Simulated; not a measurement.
**TaHO (singlet): B2PLYP, RKS PBE0, RPA-PBE over vertical spin and charge gaps and displaced geometries, def2-SVP**

How well do these functionals follow the top wave-function level for TaHO (singlet) over vertical spin and charge gaps and displaced geometries?

Program: an electronic-structure code, Gaussian basis. Level of theory: def2-SVP, all electrons in the functionals, frozen cores in the correlation of double hybrids and RPA. These are calculated values, not measurements.

The runs, in order: B2PLYP, RKS PBE0, RPA-PBE, at charge 0, singlet; charge 0, triplet; charge 1, doublet; displaced geometry v1; displaced geometry v2 (not every functional at every point).

23 further runs of the same task are left out: 3 for a known fault of the program, 7 that didn't finish, 13 set aside as unsound or not needed. Runs told in other sessions of the task aren't counted.

## Step 1: The system

The geometry is a PBE0/def2-TZVP stationary point (not a proven minimum). No spin-orbit coupling is included. Elements past krypton take def2 core potentials.

3 atoms, charge 0, spin multiplicity 1.

Atoms are counted from 1 here; the program's logs count them from 0.

Bond lengths: Ta1–O2 1.802 Å, O2–H3 0.954 Å. Angles: Ta1–O2–H3 180.0°.

As a file:

```mol
HOTa
  3D, bonds by distance, orders not assigned

  3  2  0  0  0  0  0  0  0  0999 V2000
    0.0000    0.0000    1.5192 Ta  0  0
    0.0000    0.0000   -0.2828 O   0  0
    0.0000    0.0000   -1.2364 H   0  0
  1  2  8  0
  2  3  8  0
M  END
```

No dispersion term is added.

The geometry shown and the zero of energy belong to the point charge 0, singlet. The yardstick, UCCSD(T), and other wave-function levels (R restricted, U unrestricted, valence and pair active spaces) come from earlier runs.

## Step 2: B2PLYP, charge 0, singlet

in.yaml reads:

```yaml
crystal:
  periodic: [false, false, false]
  atoms:
    - {symbol: Ta, position_ang: [0.000000, 0.000000, 1.519200]}
    - {symbol: O, position_ang: [0.000000, 0.000000, -0.282800]}
    - {symbol: H, position_ang: [0.000000, 0.000000, -1.236400]}
basis:
  gaussian: {orbitals: def2-SVP}
magnetization: {spin_polarized: true, initial_magnetization: 0}
hamiltonian: {xc: {name: B2PLYP}}
correlation: {electrons: outside_noble_gas}
```

Launch:

```bash
dft run in.yaml --threads 1 --pin off --events-out ev --progress --plain --max-ram 2393MiB
```

Standard output:

```text
Functional definition: B2PLYP
  name "B2PLYP"
  cite "Grimme, J. Chem. Phys. 124, 034108 (2006) doi:10.1063/1.2148954"
  cite "Becke, Phys. Rev. A 38, 3098 (1988) doi:10.1103/PhysRevA.38.3098"
  cite "Lee, Yang & Parr, Phys. Rev. B 37, 785 (1988) doi:10.1103/PhysRevB.37.785"
  parameter a = 0.53
  parameter c = 0.27
  exchange = (1 - a)*b88_x + a*exact_x
  correlation = (1 - c)*lyp_c + c*(mp2_os + mp2_ss)
498 factors; integrals over basis functions are off by at most 1.0e-3 eV
mean field evaluation 1: about -3596.8351 eV, gradient 3.0e1 eV
mean field evaluation 2: about -3596.8632 eV, gradient 3.0e1 eV
mean field evaluation 4: about -3600.0677 eV, gradient 3.2e0 eV
mean field evaluation 8: about -3600.1379 eV, gradient 5.2e-2 eV
mean field evaluation 16: about -3600.1379 eV, gradient 1.4e-4 eV
mean field evaluation 32: about -3600.6947 eV, gradient 4.9e-1 eV
mean field evaluation 64: about -3600.1379 eV, gradient 8.9e-6 eV
mean field evaluation 96: about -3600.6947 eV, gradient 5.1e-2 eV
mean field -3600.69561123 eV, -132.3231230736 hartree, gradient 4.6e-8 eV, S^2 1.001520; 10 other end points of the search recorded, 0 dependent functions left out
5 core orbitals not correlated: weight in the atoms' cores, before any rotation towards them, 0.981 or more for the frozen orbitals, at most 0.014 for the correlated occupied ones
reference -3600.69572149 eV, -132.3231271257 hartree; 6, 6 occupied and 40, 40 virtual orbitals, 498 factors
second order -9.44520909 eV of doubles, -0.00000000 eV of singles
Total energy: -3603.24592795 eV, -132.4168454843 hartree
```

It took 17 s on 1 thread of Arm Neoverse V1, shared host.

From the report: ⟨S²⟩ of the determinant 1.002 (pure singlet: 0.00). The determinant of B2PLYP (⟨S²⟩ 1.00) is far from a pure spin state, so its energy mixes those of several spin states; that is harmless only where they are near-degenerate.

## Step 3: B2PLYP, charge 0, triplet

in.yaml, as its differences from that of step 2:

```diff
@@ -8,3 +8,3 @@
   gaussian: {orbitals: def2-SVP}
-magnetization: {spin_polarized: true, initial_magnetization: 0}
+magnetization: {spin_polarized: true, initial_magnetization: 2}
 hamiltonian: {xc: {name: B2PLYP}}
```

Same command.

Standard output (excerpt; [...] marks lines left out):

```text
Functional definition: B2PLYP
  name "B2PLYP"
  cite "Grimme, J. Chem. Phys. 124, 034108 (2006) doi:10.1063/1.2148954"
  cite "Becke, Phys. Rev. A 38, 3098 (1988) doi:10.1103/PhysRevA.38.3098"
  cite "Lee, Yang & Parr, Phys. Rev. B 37, 785 (1988) doi:10.1103/PhysRevB.37.785"
[...]
498 factors; integrals over basis functions are off by at most 1.0e-3 eV
[...]
mean field -3601.03366418 eV, -132.3355462902 hartree, gradient 4.5e-6 eV, S^2 2.214031; 6 other end points of the search recorded, 0 dependent functions left out
5 core orbitals not correlated: weight in the atoms' cores, before any rotation towards them, 0.978 or more for the frozen orbitals, at most 0.016 for the correlated occupied ones
reference -3601.03377493 eV, -132.3355503602 hartree; 7, 5 occupied and 39, 41 virtual orbitals, 498 factors
second order -9.17360698 eV of doubles, -0.00000000 eV of singles
Total energy: -3603.51064881 eV, -132.4265737966 hartree
```

Run time: 8 s. Hardware: 1 thread of Arm Neoverse V1, shared host.

From the report: ⟨S²⟩ of the determinant 2.214 (pure triplet: 2.00).

From charge 0, singlet: -6.1 kcal/mol.

## Step 4: B2PLYP, charge 1, doublet

in.yaml, as its differences from that of step 3:

```diff
@@ -8,3 +8,4 @@
   gaussian: {orbitals: def2-SVP}
-magnetization: {spin_polarized: true, initial_magnetization: 2}
+total_charge: 1
+magnetization: {spin_polarized: true, initial_magnetization: 1}
 hamiltonian: {xc: {name: B2PLYP}}
```

Same command.

Standard output (excerpt; [...] marks lines left out):

```text
Functional definition: B2PLYP
  name "B2PLYP"
  cite "Grimme, J. Chem. Phys. 124, 034108 (2006) doi:10.1063/1.2148954"
  cite "Becke, Phys. Rev. A 38, 3098 (1988) doi:10.1103/PhysRevA.38.3098"
  cite "Lee, Yang & Parr, Phys. Rev. B 37, 785 (1988) doi:10.1103/PhysRevB.37.785"
[...]
498 factors; integrals over basis functions are off by at most 1.0e-3 eV
[...]
mean field -3594.41200565 eV, -132.0922048276 hartree, gradient 3.2e-6 eV, S^2 1.534895; 9 other end points of the search recorded, 0 dependent functions left out
5 core orbitals not correlated: weight in the atoms' cores, before any rotation towards them, 0.984 or more for the frozen orbitals, at most 0.011 for the correlated occupied ones
reference -3594.41212023 eV, -132.0922090384 hartree; 6, 5 occupied and 40, 41 virtual orbitals, 498 factors
second order -8.91256245 eV of doubles, -0.00000000 eV of singles
Total energy: -3596.81851209 eV, -132.1806423083 hartree
```

Run time: 11 s. Hardware: 1 thread of Arm Neoverse V1, shared host.

From the report: ⟨S²⟩ of the determinant 1.535 (pure doublet: 0.75). The determinant of B2PLYP (⟨S²⟩ 1.53) is far from a pure spin state, so its energy mixes those of several spin states; that is harmless only where they are near-degenerate.

From charge 0, singlet: +148.2 kcal/mol.

## Step 5: B2PLYP, displaced geometry v1

in.yaml reads:

```yaml
crystal:
  periodic: [false, false, false]
  atoms:
    - {symbol: Ta, position_ang: [-0.015433, -0.009008, 1.540840]}
    - {symbol: O, position_ang: [-0.016266, -0.025151, -0.272313]}
    - {symbol: H, position_ang: [0.031698, 0.034159, -1.268527]}
basis:
  gaussian: {orbitals: def2-SVP}
magnetization: {spin_polarized: true, initial_magnetization: 0}
hamiltonian: {xc: {name: B2PLYP}}
correlation: {electrons: outside_noble_gas}
```

The command is unchanged.

Standard output (excerpt; [...] marks lines left out):

```text
Functional definition: B2PLYP
  name "B2PLYP"
  cite "Grimme, J. Chem. Phys. 124, 034108 (2006) doi:10.1063/1.2148954"
  cite "Becke, Phys. Rev. A 38, 3098 (1988) doi:10.1103/PhysRevA.38.3098"
  cite "Lee, Yang & Parr, Phys. Rev. B 37, 785 (1988) doi:10.1103/PhysRevB.37.785"
[...]
498 factors; integrals over basis functions are off by at most 1.2e-3 eV
[...]
mean field -3600.63957497 eV, -132.3210637790 hartree, gradient 1.9e-11 eV, S^2 1.001522; 11 other end points of the search recorded, 0 dependent functions left out
5 core orbitals not correlated: weight in the atoms' cores, before any rotation towards them, 0.982 or more for the frozen orbitals, at most 0.013 for the correlated occupied ones
reference -3600.63968482 eV, -132.3210678160 hartree; 6, 6 occupied and 40, 40 virtual orbitals, 498 factors
second order -9.53310665 eV of doubles, -0.00000000 eV of singles
Total energy: -3603.21362362 eV, -132.4156583220 hartree
```

It took 43 s on 1 thread of Arm Neoverse V1, shared host.

From the report: ⟨S²⟩ of the determinant 1.002 (pure singlet: 0.00). The determinant of B2PLYP (⟨S²⟩ 1.00) is far from a pure spin state, so its energy mixes those of several spin states; that is harmless only where they are near-degenerate.

From charge 0, singlet: +0.7 kcal/mol.

## Step 6: B2PLYP, displaced geometry v2

in.yaml reads:

```yaml
crystal:
  periodic: [false, false, false]
  atoms:
    - {symbol: Ta, position_ang: [0.084376, 0.005225, 1.514198]}
    - {symbol: O, position_ang: [-0.080498, 0.013599, -0.276209]}
    - {symbol: H, position_ang: [-0.003878, -0.018825, -1.237989]}
basis:
  gaussian: {orbitals: def2-SVP}
magnetization: {spin_polarized: true, initial_magnetization: 0}
hamiltonian: {xc: {name: B2PLYP}}
correlation: {electrons: outside_noble_gas}
```

The command is unchanged.

Standard output (excerpt; [...] marks lines left out):

```text
Functional definition: B2PLYP
  name "B2PLYP"
  cite "Grimme, J. Chem. Phys. 124, 034108 (2006) doi:10.1063/1.2148954"
  cite "Becke, Phys. Rev. A 38, 3098 (1988) doi:10.1103/PhysRevA.38.3098"
  cite "Lee, Yang & Parr, Phys. Rev. B 37, 785 (1988) doi:10.1103/PhysRevB.37.785"
[...]
498 factors; integrals over basis functions are off by at most 9.8e-4 eV
[...]
mean field -3600.68344509 eV, -132.3226759762 hartree, gradient 1.0e-9 eV, S^2 1.001525; 11 other end points of the search recorded, 0 dependent functions left out
5 core orbitals not correlated: weight in the atoms' cores, before any rotation towards them, 0.980 or more for the frozen orbitals, at most 0.014 for the correlated occupied ones
reference -3600.68355562 eV, -132.3226800382 hartree; 6, 6 occupied and 40, 40 virtual orbitals, 498 factors
second order -9.46906630 eV of doubles, -0.00000000 eV of singles
Total energy: -3603.24020352 eV, -132.4166351156 hartree
```

Wall time 36 s (1 thread of Arm Neoverse V1, shared host).

From the report: ⟨S²⟩ of the determinant 1.002 (pure singlet: 0.00). The determinant of B2PLYP (⟨S²⟩ 1.00) is far from a pure spin state, so its energy mixes those of several spin states; that is harmless only where they are near-degenerate.

From charge 0, singlet: +0.1 kcal/mol.

## Step 7: RKS PBE0, charge 0, singlet

in.yaml reads:

```yaml
crystal:
  periodic: [false, false, false]
  atoms:
    - {symbol: Ta, position_ang: [0.000000, 0.000000, 1.519200]}
    - {symbol: O, position_ang: [0.000000, 0.000000, -0.282800]}
    - {symbol: H, position_ang: [0.000000, 0.000000, -1.236400]}
basis:
  gaussian: {orbitals: def2-SVP}
hamiltonian: {xc: {name: PBE0}}
```

Same command.

Standard output:

```text
Functional definition: PBE0
  name "PBE0"
  cite "Adamo & Barone, J. Chem. Phys. 110, 6158 (1999) doi:10.1063/1.478522"
  cite "Perdew, Burke & Ernzerhof, Phys. Rev. Lett. 77, 3865 (1996) doi:10.1103/PhysRevLett.77.3865"
  parent pbe
  parameter a = 0.25
  parameter kappa = 0.804
  parameter beta = 0.06672455060314922
  exchange = (1 - a)*pbe_x(kappa = kappa, mu = beta*pi^2/3) + a*exact_x
  correlation = pbe_c(beta = beta)
531 factors; their error is unknown
mean field evaluation 1: about -3602.8752 eV, gradient 4.7e1 eV
mean field evaluation 2: about -3579.5627 eV, gradient 1.2e2 eV
mean field evaluation 4: about -3606.8366 eV, gradient 4.4e0 eV
mean field evaluation 8: about -3606.8922 eV, gradient 2.9e-2 eV
mean field -3606.99322427 eV, -132.5545560842 hartree, gradient 8.0e-5 eV, S^2 0.000000; 0 other end points of the search recorded, 0 dependent functions left out
reference -3606.99324785 eV, -132.5545569507 hartree; 11, 11 occupied and 40, 40 virtual orbitals, 531 factors
Total energy: -3606.99324785 eV, -132.5545569507 hartree
```

Run time: 0.96 s. Hardware: 1 thread of Arm Neoverse V1, shared host.

(Continued in part 2 of 2.)
